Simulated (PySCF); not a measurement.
# C₇H₄FN: NMR shifts

Wanted: the NMR shifts of C₇H₄FN (`N#Cc1ccc(F)cc1`), by calculation.

Computed with PySCF 2.14.0, with density-fitted response routines of our own, on a single molecule in the gas phase. Atoms count from 0, in the outputs and in this text.

**What was measured.**

G. Saielli, R. Bini, A. Bagno, Computational 19F NMR. 2. Organic compounds, RSC Adv. 2014, ESI (exp. from Berger-Braun-Kalinowski 1994 and Everett 1995) reports: 19F shift of F6 against CFCl3 (phase not stated) -103 ppm.

The results are compared with them further down.

**1. The starting structure**

13 atoms, charge 0, multiplicity 1; geometry from: GFN2-xTB.

Bonds of the start (Å): N0–C1 1.15, C1–C2 1.41, C2–C3 1.40, C3–C4 1.38, C4–C5 1.39, C5–F6 1.34, C5–C7 1.39, C7–C8 1.38, C8–C2 1.40, C3–H9 1.08, C4–H10 1.08, C7–H11 1.08, C8–H12 1.08.

**2. NMR shieldings: PBE0/pcSseg-1**

Job settings and geometry (Å):

```
{"job": {"kind": "nmr", "xc": "PBE0", "basis": "pcSseg-1"}, "charge": 0, "multiplicity": 1}
N      3.527423    -0.737920    -0.467026
C      2.415150    -0.505316    -0.318840
C      1.041654    -0.217909    -0.137487
C      0.125115    -1.263087    -0.011867
C     -1.215848    -0.984670     0.162997
C     -1.621829     0.339146     0.209900
F     -2.927238     0.612392     0.378514
C     -0.728586     1.391232     0.088893
C      0.611702     1.109004    -0.084895
H      0.469629    -2.285266    -0.052515
H     -1.944649    -1.773306     0.263313
H     -1.087215     2.407465     0.132379
H      1.330304     1.908720    -0.181094
```

Level: GIAO PBE0/pcSseg-1 NMR shielding, non-relativistic, gas phase.

What it wrote:

```text
coarse grid: 12232 points
cycle   1  E = -423.0742170240  dE =  1.698e+00  |g| = 5.746e-01  |ddm| = 3.770e+00
cycle   2  E = -422.9289015504  dE =  1.453e-01  |g| = 1.027e+00  |ddm| = 1.444e+00
cycle   3  E = -423.1369587136  dE = -2.081e-01  |g| = 1.906e-01  |ddm| = 9.920e-01
cycle   4  E = -423.1439190766  dE = -6.960e-03  |g| = 6.693e-02  |ddm| = 1.854e-01
cycle   5  E = -423.1447860698  dE = -8.670e-04  |g| = 2.132e-02  |ddm| = 6.890e-02
cycle   6  E = -423.1448971324  dE = -1.111e-04  |g| = 5.093e-03  |ddm| = 2.461e-02
cycle   7  E = -423.1449036295  dE = -6.497e-06  |g| = 1.445e-03  |ddm| = 6.620e-03
final grid: 122544 points
cycle   8  E = -423.2038193670  dE = -3.446e-05  |g| = 6.098e-03  |ddm| = 4.825e-02
cycle   9  E = -423.2038142530  dE =  5.114e-06  |g| = 8.118e-03  |ddm| = 1.423e-02
cycle  10  E = -423.2038283043  dE = -1.405e-05  |g| = 1.296e-03  |ddm| = 8.000e-03
cycle  11  E = -423.2038286169  dE = -3.126e-07  |g| = 4.401e-04  |ddm| = 1.430e-03
cycle  12  E = -423.2038286550  dE = -3.812e-08  |g| = 2.097e-04  |ddm| = 5.384e-04
cycle  13  E = -423.2038286632  dE = -8.256e-09  |g| = 5.140e-05  |ddm| = 1.743e-04
cycle  14  E = -423.2038286637  dE = -5.210e-10  |g| = 1.807e-05  |ddm| = 5.132e-05
converged SCF energy = -423.2038286637

GIAO shielding tensors (ppm)
atom      isotropic    diamagn.    paramagn.     s11        s22        s33       span
  0 N      -48.285     340.814    -389.098   -204.921   -178.001    238.067    442.988
  1 C       63.222     257.739    -194.518    -59.520    -43.861    293.046    352.566
  2 C       73.725     258.810    -185.086    -26.848     74.254    173.768    200.616
  3 C       44.525     249.395    -204.870    -61.931     24.419    171.087    233.018
  4 C       64.426     255.630    -191.203    -21.440     44.757    169.963    191.403
  5 C       11.836     252.006    -240.170    -76.481     26.180     85.810    162.292
  6 F      274.026     476.095    -202.069    188.313    276.966    356.798    168.485
  7 C       64.422     255.630    -191.208    -21.448     44.758    169.956    191.404
  8 C       44.516     249.394    -204.878    -61.945     24.416    171.078    233.023
  9 H       23.714      30.358      -6.644     20.305     23.326     27.511      7.206
 10 H       24.257      29.312      -5.056     20.735     24.899     27.136      6.401
 11 H       24.256      29.313      -5.057     20.733     24.899     27.136      6.403
 12 H       23.713      30.359      -6.645     20.305     23.324     27.511      7.206
```

Run time: 21 s. Hardware: 1 thread, shared host.

The references, computed at this level on geometries of the same kind, shield at (ppm): 1H TMS 31.72, 13C TMS 186.9, 19F CFCl3 170.9, 15N NH3 267.7. Their shielding less the atom's gives the shift. The references are single molecules in the gas phase, so shifts against H2O, NH3, PH3, H3PO4 or CFCl3 are not on the usual liquid scales and can be off by tens of ppm. Atoms listed in one row are averaged.

```tsv
atoms	environment	σ (ppm)	δ (ppm)	δ scaled to CDCl3	measured
C5	aromatic carbon bearing fluorine	11.8	175.1	169.0	–
C3, C8	aromatic CH	44.5	142.4	137.1	–
C1	nitrile carbon	63.2	123.7	118.8	–
C4, C7	aromatic CH	64.4	122.5	117.6	–
C2	substituted aromatic carbon	73.7	113.2	108.6	–
H9, H12	hydrogen on an aromatic CH	23.71	8.00	7.65	–
H10, H11	hydrogen on an aromatic CH	24.26	7.46	7.14	–
N0	nitrile nitrogen	-48.3	316.0	–	–
F6	aryl fluorine	274.0	-103.1	–	-103.0
```

The scaled column applies a straight-line fit of computed shieldings to shifts measured in CDCl3, and one for carbons that bear F (root-mean-square error 0.16 ppm for H, 1.9 ppm for C).

Measured data from: G. Saielli, R. Bini, A. Bagno, Computational 19F NMR. 2. Organic compounds, RSC Adv. 2014, ESI (exp. from Berger-Braun-Kalinowski 1994 and Everett 1995), against CFCl3.

Charges from the same density, by scheme (e):

```tsv
atoms	Mulliken	IAO	Hirshfeld	ESP fit
N0	-0.24	-0.24	-0.22	-0.45
C1	0.15	0.14	0.08	0.37
C2	-0.28	-0.06	0.00	-0.08
C3, C8	0.06	-0.12	-0.02	-0.09
C4, C7	-0.14	-0.19	-0.06	-0.31
C5	0.34	0.31	0.10	0.42
F6	-0.27	-0.26	-0.07	-0.20
```

Mayer bond orders: N0–C1 3.03, C1–C2 1.04, C2–C3 1.37, C3–C4 1.43, C4–C5 1.42, C5–F6 0.91, C5–C7 1.42, C7–C8 1.43, C8–C2 1.37.

Ring of atoms C2, C3, C4, C5, C7, C8: NICS(0) -10.4, NICS(1) -11.3, NICS(1)zz -27.2 ppm (means of both faces).

**3. Summary of results**

| quantity | value |
| --- | --- |
| 13C shifts against TMS (PBE0/pcSseg-1, means over atoms taken as alike) | 175.1, 142.4, 123.7, 122.5, 113.2 ppm |
| 1H shifts against TMS (PBE0/pcSseg-1, means over atoms taken as alike) | 8.00, 7.46 ppm |
| 15N shifts against NH3 (PBE0/pcSseg-1) | 316.0 ppm |
| 19F shifts against CFCl3 (PBE0/pcSseg-1) | -103.1 ppm |
| measured, and computed on the same scale | F6 δ -103.0, -103.1 ppm |

What this shows: At PBE0/pcSseg-1: The widest tensor belongs to N0: span 443 ppm, with a paramagnetic part of -389 ppm. The one measured 19F shift is missed by -0.1 ppm (computed less measured, unscaled). Vibration, temperature and solvent are missing from the calculation, and it holds one conformer, so part of the miss against the measured shifts is not the functional's. NICS(1)zz of -27 ppm above the planar ring from C2 marks a diatropic (aromatic) ring current.
